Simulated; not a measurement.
# LiF: stress in a strained cell

Aim: deform LiF (equal xx and yy strain of -1 %) and compute stress, forces and field gradients with LAPW, PAW and all-electron datasets made for the crystal.

Program: an electronic-structure code. Level of theory: DFT PBE, scalar-relativistic. These are calculated values, not measurements.

## 1. The starting structure

It takes space group Fm-3m (No. 225, cubic). Conventional cell: a = 4.028 Å, b = 4.028 Å, c = 4.028 Å, α = 90.00°, β = 90.00°, γ = 90.00°. Li (site symmetry m-3m) is surrounded by 6 F at 2.01 Å. F (site symmetry m-3m) has 6 Li at 2.01 Å as nearest neighbours.

Structure file:

```xyz
2
Lattice="0.0000 2.0140 2.0140 2.0140 0.0000 2.0140 2.0140 2.0140 0.0000" Properties=species:S:1:pos:R:3 pbc="T T T"
Li    0.0000    0.0000    0.0000
F     2.0140    2.0140    2.0140
```

Atoms are numbered in the order of the input: Li1, F2.

## 2. The deformed structure

Space group Fm-3m before, I4/mmm after.

## 3. All-electron LAPW

Input file input.yaml:

```yaml
crystal:
  lattice:
    - [0.0, 1.99386, 2.014]
    - [1.99386, 0.0, 2.014]
    - [1.99386, 1.99386, 0.0]
  atoms:
    - { symbol: Li, position: [0.0, 0.0, 0.0] }
    - { symbol: F, position: [0.5, 0.5, 0.5] }
kpoints:
  mp_grid: { grid: [10, 10, 10] }
  band_path:
    path:
      - [0.0, 0.0, 0.0]
      - [0.0, 0.5, 0.5]
      - [0.25, 0.75, 0.5]
      - [0.0, 0.5, 0.0]
      - [0.0, 0.0, 0.0]
      - [0.5, 0.5, 0.0]
      - [0.3725125, 0.6274875, 0.0]
      - [-0.3725125, 0.3725125, 0.0]
      - [0.0, 0.0, 0.0]
    npoints: 5
scf:
  occupations: { method: fermi_dirac, width: 0.03 }
hamiltonian:
  xc: pbe
  pseudopotentials: { kind: all_electron, lapw: { basis_error: 0.001 } }
output:
  forces: true
  stress: true
  eigenvalues: true
```

Started as:

```console
$ dft run input.yaml --threads 1 --pin off --max-ram 3072MiB --backend cpu --events-out ev --progress --plain --runs-dir out
```

The log of the run (excerpt; [...] marks lines left out):

```text
LAPW: plane waves up to 8.783 Å⁻¹, error target 1.0e-3 eV per atom; small_component_spin mean_spin; Li in spheres of 0.881 Å, 3 of its electrons in bands, Dirac shells []; F in spheres of 1.113 Å, 7 of its electrons in bands, Dirac shells []
[...]
Pseudopotentials: kind: all_electron
Pseudopotential: Li, LAPW, valence charge 3, Koelling and Harmon's equation, gaussian nucleus
Pseudopotential: F, LAPW, valence charge 7, Koelling and Harmon's equation, gaussian nucleus
Functional definition: PBE
[...]
Crystal: 2 atoms, lattice volume = 16.013 Å³
Basis set: ecut = 293.93707865234626 eV, 169 PW (Γ), exchange–correlation at level 2
Bands: 9, of which v1, the nominal top of the filled ones, is band 5 counted from 1 (4 counted from 0)
Symmetry: 16 space group operations
Space group: I4/mmm (ITA 139), of the structure as read, at distance tolerance 2.5e-5 Å
k-points: 102 of 1000
[...]
SCF iter   1: F=—  HF=-2927.067060 eV  |F-HF|=—  |Δ(HF+E_count)|=         —  Δρ=5.26e-2  dr2=3.93e-1  ethr=3.93e-3  ⟨swp⟩=2.0  Hψ=6412  notcnv=0
[...]
the basis was enlarged: its passes take 66.8 KiB over the memory plan, 1 of 1 planned eigensolver slots
[...]
SCF iter   6: F=-2926.581956 eV  HF=-2926.581956 eV  |F-HF|=9.81e-9  |Δ(HF+E_count)|=   2.44e-5  Δρ=8.17e-6  dr2=8.47e-9  ethr=5.12e-8  ⟨swp⟩=2.8  Hψ=2466  notcnv=0
[...]
NSCF: frozen V_eff on 41 k-points
SCF converged after 6 iterations
Free energy (F): -2926.581956 eV
[...]
E sigma→0 (E₀):  -2926.581956 eV
Fermi energy:    5.707257 eV
[...]
--- Forces (eV/Å), atoms counted from 1 ---
  atom   1  Li     0.00000000     0.00000000     0.00000000
  atom   2  F     -0.00000000    -0.00000000     0.00000000
[...]
--- Stress (GPa, compression-positive) ---
        3.891838       0.000000      -0.000000
        0.000000       3.891838      -0.000000
       -0.000000      -0.000000       3.038686
  P = ⅓ Tr σ = 3.6075 GPa (36.075 kbar)
--- Band table (eV; the first three rows and the last of 102) ---
  k-point 0: bands = ["-39.8026", "-18.9881", "1.0254", "1.0254", "1.0488", "10.2807", "25.0897", "25.3254", "25.3254"]
[...]
```

Run time: 7.9 s. Hardware: 1 thread of Intel Xeon Platinum 8375C at 2.90GHz (Ice Lake), shared host; peak memory 0.3 GiB.

This run gives: pressure 3.61 GPa; gap 9.23 eV, direct at Γ.

## 4. PAW with frozen cores

Input file input.yaml:

```yaml
crystal:
  lattice:
    - [0.0, 1.99386, 2.014]
    - [1.99386, 0.0, 2.014]
    - [1.99386, 1.99386, 0.0]
  atoms:
    - { symbol: Li, position: [0.0, 0.0, 0.0] }
    - { symbol: F, position: [0.5, 0.5, 0.5] }
kpoints:
  mp_grid: { grid: [10, 10, 10] }
scf:
  occupations: { method: fermi_dirac, width: 0.03 }
hamiltonian:
  xc: pbe
  pseudopotentials: { kind: paw }
output:
  forces: true
  stress: true
  eigenvalues: true
  efg: { contact_densities: true }
```

Started as:

```console
$ dft run input.yaml --threads 1 --pin off --max-ram 3072MiB --backend cpu --events-out ev --progress --plain --runs-dir out
```

The log of the run (excerpt; [...] marks lines left out):

```text
[...]
Pseudopotentials: kind: paw
Pseudopotential: Li, paw, valence charge 3, recommended cutoff 420 eV (normal)
Pseudopotential: F, paw, valence charge 7, recommended cutoff 420 eV (normal)
[... 1 set-up line as earlier in the session ...]
[...]
Crystal: 2 atoms, lattice volume = 16.013 Å³
Basis set: ecut = 420 eV, 331 PW (Γ), exchange–correlation on 40×40×40 points (8 copies of the dense FFT grid, shifted against one another)
Bands: 9, of which v1, the nominal top of the filled ones, is band 5 counted from 1 (4 counted from 0)
[... 2 set-up lines as earlier in the session ...]
k-points: 102 of 1000
[...]
SCF iter   1: F=—  HF=-1016.161366 eV  |F-HF|=—  |Δ(HF+E_count)|=         —  Δρ=5.90e-4  dr2=1.37e-5  ethr=1.77e-3  ⟨swp⟩=5.7  Hψ=5739  notcnv=0
[...]
E sigma→0 (E₀):  -1016.161399 eV
Fermi energy:    5.847507 eV
[...]
--- Forces (eV/Å), atoms counted from 1 ---
  atom   1  Li     0.00000000     0.00000000     0.00000000
  atom   2  F      0.00000000    -0.00000000     0.00000000
[...]
--- Stress (GPa, compression-positive) ---
        4.007046       0.000000      -0.000000
        0.000000       4.007046       0.000000
       -0.000000      -0.000000       3.159178
  P = ⅓ Tr σ = 3.7244 GPa (37.244 kbar)
--- PAW observables at the nuclei: V_zz in 10²¹ V/m², potentials from the cell's mean, atoms counted from 1 ---
  atom   1  Li V_zz =    +0.012842   η = 0.0000   by run symmetry: allowed
            electrostatic potential = -167.157701 V   contact ρ = 94.500504 e/Å³
  atom   2  F  V_zz =    +0.032353   η = 0.0000   by run symmetry: allowed
            electrostatic potential = -735.319563 V   contact ρ = 3125.690717 e/Å³
--- Band table (eV; the first three rows and the last of 102) ---
  k-point 0: bands = ["-39.6807", "-18.8608", "1.1542", "1.1542", "1.1776", "10.4317", "25.2284", "25.4635", "25.4635"]
[...]
```

Wall time 2.5 s (1 thread of Intel Xeon Platinum 8375C at 2.90GHz (Ice Lake), shared host); peak memory 0.34 GiB.

Read from it: pressure 3.72 GPa; gap on the k mesh 9.25 eV; Vzz Li1 0.01 (η = 0.00), F2 0.03 (η = 0.00) (10²¹ V/m²).

## 5. All-electron PAW on datasets made for the crystal

Edit input.yaml of step 4 so:

```diff
@@ -14,3 +14,3 @@
   xc: pbe
-  pseudopotentials: { kind: paw }
+  pseudopotentials: { kind: all_electron, datasets: crystal }
 output:
```

Started as:

```console
$ dft run input.yaml --threads 1 --pin off --max-ram 3072MiB --backend cpu --events-out ev --progress --plain --runs-dir out
```

The log of the run (excerpt; [...] marks lines left out):

```text
[...]
[... 1 set-up line as earlier in the session ...]
Pseudopotential: Li, paw, valence charge 3, recommended cutoff 380 eV (normal), Koelling and Harmon's equation, gaussian nucleus
Pseudopotential: F, paw, valence charge 7, recommended cutoff 380 eV (normal), Koelling and Harmon's equation, gaussian nucleus
[... 1 set-up line as earlier in the session ...]
[...]
Crystal: 2 atoms, lattice volume = 16.013 Å³
Basis set: ecut = 380 eV, 283 PW (Γ), exchange–correlation on 48×48×48 points (8 copies of the dense FFT grid, shifted against one another)
Bands: 8, of which v1, the nominal top of the filled ones, is band 4 counted from 1 (3 counted from 0)
[... 2 set-up lines as earlier in the session ...]
k-points: 102 of 1000
[...]
--- Forces (eV/Å), atoms counted from 1 ---
  atom   1  Li     0.00000000     0.00000000    -0.00000000
  atom   2  F      0.00000000    -0.00000000    -0.00000000
[...]
--- Stress (GPa, compression-positive) ---
        3.882598       0.000000      -0.000000
        0.000000       3.882598      -0.000000
       -0.000000      -0.000000       3.028922
  P = ⅓ Tr σ = 3.5980 GPa (35.980 kbar)
  It holds what live shells' own plane waves past their cutoff add
--- PAW observables at the nuclei: V_zz in 10²¹ V/m², potentials from the cell's mean, atoms counted from 1 ---
  atom   1  Li V_zz =    +0.011948   η = 0.0000   by run symmetry: allowed
            electrostatic potential = -167.160092 V   contact ρ = 94.507754 e/Å³
  atom   2  F  V_zz =    +0.034134   η = 0.0000   by run symmetry: allowed
            electrostatic potential = -735.317662 V   contact ρ = 3126.695343 e/Å³
--- Band table (eV; the first three rows and the last of 102) ---
  k-point 0: bands = ["-18.9881", "1.0255", "1.0255", "1.0488", "10.2805"]
[...]
```

Wall time 6.3 s (1 thread of Intel Xeon Platinum 8375C at 2.90GHz (Ice Lake), shared host); peak memory 0.45 GiB.

This run gives: pressure 3.60 GPa; gap on the k mesh 9.23 eV; Vzz Li1 0.01 (η = 0.00), F2 0.03 (η = 0.00) (10²¹ V/m²).

## 6. Stress and forces compared

Stress (GPa, compression positive):

| method | xx | yy | zz | yz | xz | xy |
| --- | --- | --- | --- | --- | --- | --- |
| LAPW | 3.89 | 3.89 | 3.04 | 0.00 | 0.00 | 0.00 |
| PAW | 4.01 | 4.01 | 3.16 | 0.00 | 0.00 | 0.00 |
| crystal datasets | 3.88 | 3.88 | 3.03 | 0.00 | 0.00 | 0.00 |

| method | pressure (GPa) | gap on the k mesh (eV) | Vzz Li1 (10²¹ V/m²) | Vzz F2 (10²¹ V/m²) | SCF cycles, all passes |
| --- | --- | --- | --- | --- | --- |
| LAPW | 3.61 | 9.23 | – | – | 6 |
| PAW | 3.72 | 9.25 | 0.01 | 0.03 | 7 |
| crystal datasets | 3.60 | 9.23 | 0.01 | 0.03 | 7 |

## 7. Outcome

| quantity | value |
| --- | --- |
| pressure | LAPW 3.61, PAW 3.72, crystal datasets 3.60 GPa |
| largest shear or deviatoric stress (LAPW) | 0.57 GPa |

What this shows: The largest part of the stress beyond the pressure is 0.57 GPa in size, in the zz component; the atoms are carried along and not relaxed. No run of the undeformed cell stands beside it, so the pressure holds what the given cell had before the change. PAW: stress within 0.12 GPa of LAPW. Crystal datasets: stress within 0.01 GPa of LAPW.
